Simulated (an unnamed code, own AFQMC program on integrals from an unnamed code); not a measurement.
# PdH2O+ (doublet): AFQMC on the coupled-cluster ladder, def2-SVP

Aim: compute PdH2O+ (doublet) with auxiliary-field quantum Monte Carlo on the same integrals as coupled cluster, and set the energies side by side.

Computed with the unnamed code, Gaussian basis, and an in-house AFQMC program on its integrals; all values are calculated. Level: def2-SVP, frozen cores.

Plan: PBE (unrestricted); CCSD(T) on UHF; CCSDT(Q) on UHF; r2SCAN (unrestricted); PBE0 (unrestricted); CCSD(T) on UHF; B3LYP (unrestricted); wB97M-V (unrestricted); B2PLYP (unrestricted); CCSD(T) on UHF; PBE (unrestricted); r2SCAN (unrestricted); PBE0 (unrestricted); B3LYP (unrestricted); wB97M-V (unrestricted); B2PLYP (unrestricted); Phaseless AFQMC, CISD trial on UHF.

## 1. The system

The geometry is a PBE0/def2-TZVP stationary point (not a proven minimum) of the parent state, kept for this charge and spin. No spin-orbit coupling is included. Elements past krypton take def2 core potentials.

4 atoms, charge 1, spin multiplicity 2.

Atoms are counted from 1 here; the program's logs count them from 0.

Bond lengths: Pd1–O2 2.361 Å, O2–H3 0.964 Å, O2–H4 0.964 Å. Angles: Pd1–O2–H3 109.0°, Pd1–O2–H4 109.0°, H3–O2–H4 105.9°.

## 2. PBE (unrestricted)

in.yaml reads:

```yaml
crystal:
  periodic: [false, false, false]
  atoms:
    - {symbol: Pd, position_ang: [0.007887, 0.000000, 0.346868]}
    - {symbol: O, position_ang: [-0.099573, 0.000000, -2.011458]}
    - {symbol: H, position_ang: [0.373906, -0.769427, -2.347149]}
    - {symbol: H, position_ang: [0.373905, 0.769428, -2.347149]}
basis:
  gaussian: {orbitals: def2-SVP}
total_charge: 1
magnetization: {spin_polarized: true, initial_magnetization: 1}
hamiltonian: {xc: {name: PBE}}
output: {orbitals: {seedname: orbitals}}
```

Launch:

```
$ dft run in.yaml --threads 1 --pin off --events-out ev --progress --plain --max-ram 5632MiB --backend cpu
```

Log:

```text
Functional definition: PBE
  name "PBE"
  cite "Perdew, Burke & Ernzerhof, Phys. Rev. Lett. 77, 3865 (1996) doi:10.1103/PhysRevLett.77.3865"
  parent pbe
  parameter kappa = 0.804
  parameter beta = 0.06672455060314922
  exchange = pbe_x(kappa = kappa, mu = beta*pi^2/3)
  correlation = pbe_c(beta = beta)
543 factors; their error is unknown
mean field evaluation 1: about -5533.2166 eV, gradient 6.2e1 eV
mean field evaluation 2: about -5447.3779 eV, gradient 1.3e2 eV
mean field evaluation 4: about -5547.3258 eV, gradient 9.7e0 eV
mean field evaluation 8: about -5547.7657 eV, gradient 1.9e-1 eV
mean field evaluation 16: about -5547.7536 eV, gradient 1.5e-3 eV
mean field evaluation 32: about -5547.3058 eV, gradient 4.2e-1 eV
mean field evaluation 64: about -5547.3042 eV, gradient 1.2e-3 eV
mean field evaluation 96: about -5547.5309 eV, gradient 3.6e0 eV
mean field evaluation 128: about -5547.7536 eV, gradient 7.5e-6 eV
mean field -5547.75358029 eV, -203.8761836732 hartree, gradient 7.5e-6 eV, S^2 0.750408; 12 other end points of the search recorded, 0 dependent functions left out
reference -5547.75363681 eV, -203.8761857502 hartree; 14, 13 occupied and 41, 42 virtual orbitals, 543 factors
Total energy: -5547.75363681 eV, -203.8761857502 hartree
```

Run time: 9 s. Hardware: 1 thread of AMD EPYC 7R13 (Zen 3), shared host; peak memory 1.8 GiB.

From the report: ⟨S²⟩ of the determinant 0.750 (pure doublet: 0.75).

## 3. CCSD(T) on UHF

in.yaml: that of step 2 with these lines changed.

```diff
@@ -11,3 +11,2 @@
 magnetization: {spin_polarized: true, initial_magnetization: 1}
-hamiltonian: {xc: {name: PBE}}
-output: {orbitals: {seedname: orbitals}}
+correlation: {method: ccsd_t, electrons: outside_noble_gas, hamiltonian_folder: ham}
```

Launch:

```
$ dft run in.yaml --threads 1 --pin off --events-out ev --progress --plain --max-ram 16896MiB --backend cuda --devices 0, --max-vram 18GiB
```

Log, shortened:

```text
Functional definition: HF
  name "HF"
  cite "Fock, Z. Phys. 61, 126 (1930) doi:10.1007/BF01340294"
  parent pbe
[...]
566 factors; integrals over basis functions are off by at most 6.8e-4 eV
[...]
mean field -5517.88352115 eV, -202.7784792465 hartree, gradient 2.8e-6 eV, S^2 0.751939; 25 other end points of the search recorded, 0 dependent functions left out
determinant -5517.88352115 eV, -202.7784792465 hartree, with singles and doubles -5528.33785611 eV, -203.1626689700 hartree
determinant -5517.62313617 eV, -202.7689102751 hartree, with singles and doubles -5528.06580905 eV, -203.1526714251 hartree
determinant -5517.57941469 eV, -202.7673035403 hartree, with singles and doubles -5528.01131953 eV, -203.1506689720 hartree
determinant -5517.51517224 eV, -202.7649426736 hartree, with singles and doubles -5527.97403288 eV, -203.1492987130 hartree
[...]
determinant -5517.62313617 eV, -202.7689102751 hartree, with singles and doubles -5528.06499873 eV, -203.1526416462 hartree
determinant -5517.57941469 eV, -202.7673035403 hartree, with singles and doubles -5528.01294628 eV, -203.1507287539 hartree
determinant -5517.51517224 eV, -202.7649426736 hartree, with singles and doubles -5527.97523887 eV, -203.1493430323 hartree
determinant -5517.51403429 eV, -202.7649008548 hartree, with singles and doubles -5527.97307611 eV, -203.1492635524 hartree
5 core orbitals not correlated: weight in the atoms' cores, before any rotation towards them, 0.999 or more for the frozen orbitals, at most 0.000 for the correlated occupied ones
reference -5517.88352115 eV, -202.7784792465 hartree; 9, 8 occupied and 41, 42 virtual orbitals, 566 factors
second order -10.23703041 eV of doubles, -0.00000000 eV of singles
cycle   1  -10.45534801 eV  change   -1.6e-6 eV  update   4.1e-6
perturbative correction -0.20136035 eV, -0.0073998565 hartree
Total energy: -5528.54022952 eV, -203.1701060556 hartree
```

Wall time 11 s (1 × NVIDIA H100 80GB HBM3 with 1 thread of AMD EPYC 7R13 (Zen 3), shared host); peak host memory 1.8 GiB.

From the report: ⟨S²⟩ of the determinant 0.752 (pure doublet: 0.75); correlation -10.6567 eV; T1 0.012; largest double amplitude 0.03.

This run also writes the integrals to the folder ham.

## 4. CCSDT(Q) on UHF

in.yaml: that of step 3 with these lines changed.

```diff
@@ -11,2 +11,2 @@
 magnetization: {spin_polarized: true, initial_magnetization: 1}
-correlation: {method: ccsd_t, electrons: outside_noble_gas, hamiltonian_folder: ham}
+correlation: {method: ccsdt_q, electrons: outside_noble_gas}
```

Launched as before.

Log, shortened:

```text
Functional definition: HF
  name "HF"
  cite "Fock, Z. Phys. 61, 126 (1930) doi:10.1007/BF01340294"
  parent pbe
[...]
990 factors; integrals over basis functions are off by at most 1.5e-7 eV
[...]
mean field -5517.88371258 eV, -202.7784862813 hartree, gradient 2.8e-6 eV, S^2 0.751939; 25 other end points of the search recorded, 0 dependent functions left out
determinant -5517.88371258 eV, -202.7784862813 hartree, with singles and doubles -5528.33806142 eV, -203.1626765150 hartree
determinant -5517.62332312 eV, -202.7689171451 hartree, with singles and doubles -5528.06601060 eV, -203.1526788318 hartree
determinant -5517.57960740 eV, -202.7673106220 hartree, with singles and doubles -5528.01152639 eV, -203.1506765740 hartree
determinant -5517.51537067 eV, -202.7649499658 hartree, with singles and doubles -5527.97424430 eV, -203.1493064825 hartree
[...]
determinant -5517.57960740 eV, -202.7673106220 hartree, with singles and doubles -5528.01315307 eV, -203.1507363534 hartree
determinant -5517.51537067 eV, -202.7649499658 hartree, with singles and doubles -5527.97545016 eV, -203.1493507969 hartree
determinant -5517.51423404 eV, -202.7649081957 hartree, with singles and doubles -5527.97328849 eV, -203.1492713572 hartree
5 core orbitals not correlated: weight in the atoms' cores, before any rotation towards them, 0.999 or more for the frozen orbitals, at most 0.000 for the correlated occupied ones
reference -5517.88371258 eV, -202.7784862813 hartree; 9, 8 occupied and 41, 42 virtual orbitals, 990 factors
second order -10.23707339 eV of doubles, -0.00000000 eV of singles
cycle   1  -10.25840654 eV  change   -2.1e-2 eV  update   6.8e-2
[...]
cycle  28  -10.66164559 eV  change    6.0e-7 eV  update   2.0e-6
perturbative correction -0.01598932 eV, -0.0005875967 hartree
Total energy: -5528.56134749 eV, -203.1708821268 hartree
```

Run time: 11 s. Hardware: 1 × NVIDIA H100 80GB HBM3 with 1 thread of AMD EPYC 7R13 (Zen 3), shared host; peak host memory 1.8 GiB.

From the report: ⟨S²⟩ of the determinant 0.752 (pure doublet: 0.75); correlation -10.6776 eV; T1 0.012; largest double amplitude 0.03.

## 5. r2SCAN (unrestricted)

in.yaml: that of step 4 with these lines changed.

```diff
@@ -11,2 +11,2 @@
 magnetization: {spin_polarized: true, initial_magnetization: 1}
-correlation: {method: ccsdt_q, electrons: outside_noble_gas}
+hamiltonian: {xc: {name: r2SCAN}}
```

Launch:

```
$ dft run in.yaml --threads 1 --pin off --events-out ev --progress --plain --max-ram 5632MiB --backend cpu
```

Log, shortened:

```text
Functional definition: r2SCAN
  name "r2SCAN"
  cite "Furness, Kaplan, Ning, Perdew & Sun, J. Phys. Chem. Lett. 11, 8208 (2020) doi:10.1021/acs.jpclett.0c02405"
  cite "Furness, Kaplan, Ning, Perdew & Sun, J. Phys. Chem. Lett. 11, 9248 (2020) doi:10.1021/acs.jpclett.0c03077"
  parent r2scan
[...]
543 factors; their error is unknown
[...]
mean field -5549.64514524 eV, -203.9456974031 hartree, gradient 6.2e-6 eV, S^2 0.750807; 12 other end points of the search recorded, 0 dependent functions left out
reference -5549.64517393 eV, -203.9456984574 hartree; 14, 13 occupied and 41, 42 virtual orbitals, 543 factors
Total energy: -5549.64517393 eV, -203.9456984574 hartree
```

Run time: 19 s. Hardware: 1 thread of AMD EPYC 7R13 (Zen 3), shared host; peak memory 1.8 GiB.

From the report: ⟨S²⟩ of the determinant 0.751 (pure doublet: 0.75).

## 6. PBE0 (unrestricted)

in.yaml: that of step 5 with these lines changed.

```diff
@@ -11,2 +11,3 @@
 magnetization: {spin_polarized: true, initial_magnetization: 1}
-hamiltonian: {xc: {name: r2SCAN}}
+hamiltonian: {xc: {name: PBE0}}
+output: {orbitals: {seedname: orbitals}}
```

Same command.

Log, shortened:

```text
Functional definition: PBE0
  name "PBE0"
  cite "Adamo & Barone, J. Chem. Phys. 110, 6158 (1999) doi:10.1063/1.478522"
  cite "Perdew, Burke & Ernzerhof, Phys. Rev. Lett. 77, 3865 (1996) doi:10.1103/PhysRevLett.77.3865"
  parent pbe
[...]
566 factors; integrals over basis functions are off by at most 6.8e-4 eV
[...]
mean field -5547.35262836 eV, -203.8614489617 hartree, gradient 1.5e-5 eV, S^2 0.750700; 5 other end points of the search recorded, 0 dependent functions left out
reference -5547.35267116 eV, -203.8614505344 hartree; 14, 13 occupied and 41, 42 virtual orbitals, 566 factors
Total energy: -5547.35267116 eV, -203.8614505344 hartree
```

Wall time 4.1 s (1 thread of AMD EPYC 7R13 (Zen 3), shared host); peak memory 1.8 GiB.

From the report: ⟨S²⟩ of the determinant 0.751 (pure doublet: 0.75).

## 7. CCSD(T) on UHF

in.yaml: that of step 6 with these lines changed.

```diff
@@ -8,6 +8,5 @@
 basis:
-  gaussian: {orbitals: def2-SVP}
+  gaussian: {orbitals: def2-TZVPP}
 total_charge: 1
 magnetization: {spin_polarized: true, initial_magnetization: 1}
-hamiltonian: {xc: {name: PBE0}}
-output: {orbitals: {seedname: orbitals}}
+correlation: {method: ccsd_t, electrons: outside_noble_gas}
```

Launch:

```
$ dft run in.yaml --threads 1 --pin off --events-out ev --progress --plain --max-ram 16896MiB --backend cuda --devices 0, --max-vram 18GiB
```

Log, shortened:

```text
Functional definition: HF
  name "HF"
  cite "Fock, Z. Phys. 61, 126 (1930) doi:10.1007/BF01340294"
  parent pbe
[...]
765 factors; integrals over basis functions are off by at most 8.1e-4 eV
[...]
mean field -5521.32722677 eV, -202.9050330939 hartree, gradient 1.1e-6 eV, S^2 0.752429; 26 other end points of the search recorded, 0 dependent functions left out
determinant -5521.32722677 eV, -202.9050330939 hartree, with singles and doubles -5536.18443137 eV, -203.4510252922 hartree
determinant -5521.07675211 eV, -202.8958283197 hartree, with singles and doubles -5535.92278639 eV, -203.4414100167 hartree
determinant -5521.03383272 eV, -202.8942510612 hartree, with singles and doubles -5535.87140822 eV, -203.4395219035 hartree
determinant -5520.97414561 eV, -202.8920576005 hartree, with singles and doubles -5535.83747815 eV, -203.4382749967 hartree
[...]
determinant -5521.07675211 eV, -202.8958283197 hartree, with singles and doubles -5535.83139570 eV, -203.4380514708 hartree
determinant -5521.03383272 eV, -202.8942510612 hartree, with singles and doubles -5535.77805355 eV, -203.4360911826 hartree
determinant -5520.97414561 eV, -202.8920576005 hartree, with singles and doubles -5535.74393355 eV, -203.4348372960 hartree
determinant -5520.97341969 eV, -202.8920309235 hartree, with singles and doubles -5535.74261070 eV, -203.4347886820 hartree
5 core orbitals not correlated: weight in the atoms' cores, before any rotation towards them, 0.999 or more for the frozen orbitals, at most 0.000 for the correlated occupied ones
reference -5521.32722677 eV, -202.9050330939 hartree; 9, 8 occupied and 101, 102 virtual orbitals, 765 factors
second order -14.97843542 eV of doubles, -0.00000000 eV of singles
cycle   1  -14.76961635 eV  change   -5.8e-7 eV  update   5.4e-6
perturbative correction -0.47200614 eV, -0.0173459056 hartree
Total energy: -5536.56884926 eV, -203.4651523892 hartree
```

Run time: 12 s. Hardware: 1 × NVIDIA H100 80GB HBM3 with 1 thread of AMD EPYC 7R13 (Zen 3), shared host; peak host memory 1.8 GiB.

From the report: ⟨S²⟩ of the determinant 0.752 (pure doublet: 0.75); correlation -15.2416 eV; T1 0.012; largest double amplitude 0.03.

## 8. B3LYP (unrestricted)

in.yaml: that of step 7 with these lines changed.

```diff
@@ -8,5 +8,5 @@
 basis:
-  gaussian: {orbitals: def2-TZVPP}
+  gaussian: {orbitals: def2-SVP}
 total_charge: 1
 magnetization: {spin_polarized: true, initial_magnetization: 1}
-correlation: {method: ccsd_t, electrons: outside_noble_gas}
+hamiltonian: {xc: {name: B3LYP}}
```

Launch:

```
$ dft run in.yaml --threads 1 --pin off --events-out ev --progress --plain --max-ram 5632MiB --backend cpu
```

Log, shortened:

```text
Functional definition: B3LYP
  name "B3LYP"
  cite "Stephens, Devlin, Chabalowski & Frisch, J. Phys. Chem. 98, 11623 (1994) doi:10.1021/j100096a001"
  cite "Becke, Phys. Rev. A 38, 3098 (1988) doi:10.1103/PhysRevA.38.3098"
  cite "Lee, Yang & Parr, Phys. Rev. B 37, 785 (1988) doi:10.1103/PhysRevB.37.785"
  cite "Vosko, Wilk & Nusair, Can. J. Phys. 58, 1200 (1980) doi:10.1139/p80-159"
[...]
566 factors; integrals over basis functions are off by at most 6.8e-4 eV
[...]
mean field -5551.00152977 eV, -203.9955436150 hartree, gradient 1.3e-5 eV, S^2 0.750676; 5 other end points of the search recorded, 0 dependent functions left out
reference -5551.00175843 eV, -203.9955520181 hartree; 14, 13 occupied and 41, 42 virtual orbitals, 566 factors
Total energy: -5551.00175843 eV, -203.9955520181 hartree
```

Run time: 4.6 s. Hardware: 1 thread of AMD EPYC 7R13 (Zen 3), shared host; peak memory 1.8 GiB.

From the report: ⟨S²⟩ of the determinant 0.751 (pure doublet: 0.75).

## 9. wB97M-V (unrestricted)

in.yaml: that of step 8 with these lines changed.

```diff
@@ -11,2 +11,3 @@
 magnetization: {spin_polarized: true, initial_magnetization: 1}
-hamiltonian: {xc: {name: B3LYP}}
+hamiltonian: {xc: {name: wB97M-V}}
+output: {orbitals: {seedname: orbitals}}
```

Same command.

Log, shortened:

```text
Functional definition: wB97M-V
  name "wB97M-V"
  cite "Mardirossian & Head-Gordon, J. Chem. Phys. 144, 214110 (2016) doi:10.1063/1.4952647"
  cite "Becke, J. Chem. Phys. 107, 8554 (1997) doi:10.1063/1.475007"
  cite "Vydrov & Van Voorhis, J. Chem. Phys. 133, 244103 (2010) doi:10.1063/1.3521275"
  # Of w^i u^j: cxij and so on, Table III.
[...]
  gx(w, u) = 1 - cx + cx01*u + cx10*w
  gss(w, u) = css00 + css04*u^4 + css10*w + css20*w^2 + css43*w^4*u^3
  gos(w, u) = cos00 + cos10*w + (cos20 + cos21*u)*w^2 + (cos60 + cos61*u)*w^6
[...]
      + integral(e_c_pw_mod_opposite_spin*gos(b97_w_opposite, b97_u_opposite)) + vv10(b, c)
566 factors; integrals over basis functions are off by at most 6.8e-4 eV
142 factors; integrals over basis functions are off by at most 2.2e-5 eV
[...]
mean field -5547.10123376 eV, -203.8522103803 hartree, gradient 1.6e-5 eV, S^2 0.750785; 5 other end points of the search recorded, 0 dependent functions left out
reference -5547.10129988 eV, -203.8522128103 hartree; 14, 13 occupied and 41, 42 virtual orbitals, 566 factors
Total energy: -5547.10129988 eV, -203.8522128103 hartree
```

Run time: 18 s. Hardware: 1 thread of AMD EPYC 7R13 (Zen 3), shared host; peak memory 1.8 GiB.

From the report: ⟨S²⟩ of the determinant 0.751 (pure doublet: 0.75).

## 10. B2PLYP (unrestricted)

in.yaml: that of step 9 with these lines changed.

```diff
@@ -11,3 +11,3 @@
 magnetization: {spin_polarized: true, initial_magnetization: 1}
-hamiltonian: {xc: {name: wB97M-V}}
-output: {orbitals: {seedname: orbitals}}
+hamiltonian: {xc: {name: B2PLYP}}
+correlation: {electrons: outside_noble_gas}
```

The command is unchanged.

Log, shortened:

```text
Functional definition: B2PLYP
  name "B2PLYP"
  cite "Grimme, J. Chem. Phys. 124, 034108 (2006) doi:10.1063/1.2148954"
  cite "Becke, Phys. Rev. A 38, 3098 (1988) doi:10.1103/PhysRevA.38.3098"
  cite "Lee, Yang & Parr, Phys. Rev. B 37, 785 (1988) doi:10.1103/PhysRevB.37.785"
[...]
566 factors; integrals over basis functions are off by at most 6.8e-4 eV
[...]
mean field -5538.90865051 eV, -203.5511384990 hartree, gradient 6.7e-6 eV, S^2 0.751154; 6 other end points of the search recorded, 0 dependent functions left out
5 core orbitals not correlated: weight in the atoms' cores, before any rotation towards them, 1.000 or more for the frozen orbitals, at most 0.000 for the correlated occupied ones
reference -5538.90879348 eV, -203.5511437531 hartree; 9, 8 occupied and 41, 42 virtual orbitals, 566 factors
second order -12.20670460 eV of doubles, -0.00000000 eV of singles
Total energy: -5542.20460372 eV, -203.6722625456 hartree
```

Wall time 5.5 s (1 thread of AMD EPYC 7R13 (Zen 3), shared host); peak memory 1.8 GiB.

From the report: ⟨S²⟩ of the determinant 0.751 (pure doublet: 0.75).

## 11. CCSD(T) on UHF

in.yaml: that of step 10 with these lines changed.

```diff
@@ -8,6 +8,5 @@
 basis:
-  gaussian: {orbitals: def2-SVP}
+  gaussian: {orbitals: "def2-QZVPP.json"}
 total_charge: 1
 magnetization: {spin_polarized: true, initial_magnetization: 1}
-hamiltonian: {xc: {name: B2PLYP}}
-correlation: {electrons: outside_noble_gas}
+correlation: {method: ccsd_t, electrons: outside_noble_gas}
```

Launch:

```
$ dft run in.yaml --threads 1 --pin off --events-out ev --progress --plain --max-ram 16896MiB --backend cuda --devices 0, --max-vram 18GiB
```

Log, shortened:

```text
Functional definition: HF
  name "HF"
  cite "Fock, Z. Phys. 61, 126 (1930) doi:10.1007/BF01340294"
  parent pbe
[...]
1315 factors; integrals over basis functions are off by at most 7.0e-4 eV
[...]
mean field -5521.47250101 eV, -202.9103718238 hartree, gradient 1.6e-6 eV, S^2 0.752594; 24 other end points of the search recorded, 0 dependent functions left out
determinant -5521.47250101 eV, -202.9103718238 hartree, with singles and doubles -5537.52160457 eV, -203.5001655010 hartree
determinant -5521.22248082 eV, -202.9011837510 hartree, with singles and doubles -5537.25329623 eV, -203.4903053514 hartree
determinant -5521.18008227 eV, -202.8996256331 hartree, with singles and doubles -5537.20194183 eV, -203.4884181120 hartree
determinant -5521.11763736 eV, -202.8973308251 hartree, with singles and doubles -5537.17047123 eV, -203.4872615886 hartree
[...]
determinant -5521.22248082 eV, -202.9011837510 hartree, with singles and doubles -5537.05854582 eV, -203.4831484057 hartree
determinant -5521.18008227 eV, -202.8996256331 hartree, with singles and doubles -5537.00572870 eV, -203.4812074123 hartree
determinant -5521.11763736 eV, -202.8973308251 hartree, with singles and doubles -5536.96940776 eV, -203.4798726425 hartree
determinant -5521.11706170 eV, -202.8973096698 hartree, with singles and doubles -5536.96830976 eV, -203.4798322917 hartree
5 core orbitals not correlated: weight in the atoms' cores, before any rotation towards them, 0.999 or more for the frozen orbitals, at most 0.000 for the correlated occupied ones
reference -5521.47250101 eV, -202.9103718238 hartree; 9, 8 occupied and 191, 192 virtual orbitals, 1315 factors
second order -16.24069701 eV of doubles, -0.00000000 eV of singles
cycle   1  -15.85447753 eV  change   -6.1e-7 eV  update   4.7e-6
perturbative correction -0.59352257 eV, -0.0218115521 hartree
Total energy: -5537.92050111 eV, -203.5148246786 hartree
```

Run time: 32 s. Hardware: 1 × NVIDIA H100 80GB HBM3 with 1 thread of AMD EPYC 7R13 (Zen 3), shared host; peak host memory 1.8 GiB.

From the report: ⟨S²⟩ of the determinant 0.753 (pure doublet: 0.75); correlation -16.4480 eV; T1 0.012; largest double amplitude 0.02.

## 12. PBE (unrestricted)

in.yaml: that of step 11 with these lines changed.

```diff
@@ -8,5 +8,6 @@
 basis:
-  gaussian: {orbitals: "def2-QZVPP.json"}
+  gaussian: {orbitals: def2-TZVP}
 total_charge: 1
 magnetization: {spin_polarized: true, initial_magnetization: 1}
-correlation: {method: ccsd_t, electrons: outside_noble_gas}
+hamiltonian: {xc: {name: PBE}}
+output: {orbitals: {seedname: orbitals}}
```

Launch:

```
$ dft run in.yaml --threads 1 --pin off --events-out ev --progress --plain --max-ram 5632MiB --backend cpu
```

Log:

```text
Functional definition: PBE
  name "PBE"
  cite "Perdew, Burke & Ernzerhof, Phys. Rev. Lett. 77, 3865 (1996) doi:10.1103/PhysRevLett.77.3865"
  parent pbe
  parameter kappa = 0.804
  parameter beta = 0.06672455060314922
  exchange = pbe_x(kappa = kappa, mu = beta*pi^2/3)
  correlation = pbe_c(beta = beta)
598 factors; their error is unknown
mean field evaluation 1: about -5533.1944 eV, gradient 7.8e1 eV
mean field evaluation 2: about -5436.3387 eV, gradient 1.5e2 eV
mean field evaluation 4: about -5550.2481 eV, gradient 1.9e1 eV
mean field evaluation 8: about -5551.1961 eV, gradient 1.3e-1 eV
mean field evaluation 16: about -5551.1856 eV, gradient 1.3e-3 eV
mean field evaluation 32: about -5550.8528 eV, gradient 2.1e0 eV
mean field evaluation 64: about -5550.7246 eV, gradient 1.8e0 eV
mean field evaluation 96: about -5551.1779 eV, gradient 1.4e0 eV
mean field -5551.18562125 eV, -204.0023088523 hartree, gradient 1.5e-5 eV, S^2 0.750434; 12 other end points of the search recorded, 0 dependent functions left out
reference -5551.18565222 eV, -204.0023099904 hartree; 14, 13 occupied and 69, 70 virtual orbitals, 598 factors
Total energy: -5551.18565222 eV, -204.0023099904 hartree
```

Run time: 12 s. Hardware: 1 thread of AMD EPYC 7R13 (Zen 3), shared host; peak memory 1.8 GiB.

From the report: ⟨S²⟩ of the determinant 0.750 (pure doublet: 0.75).

(Part 1 of 2 ends here.)
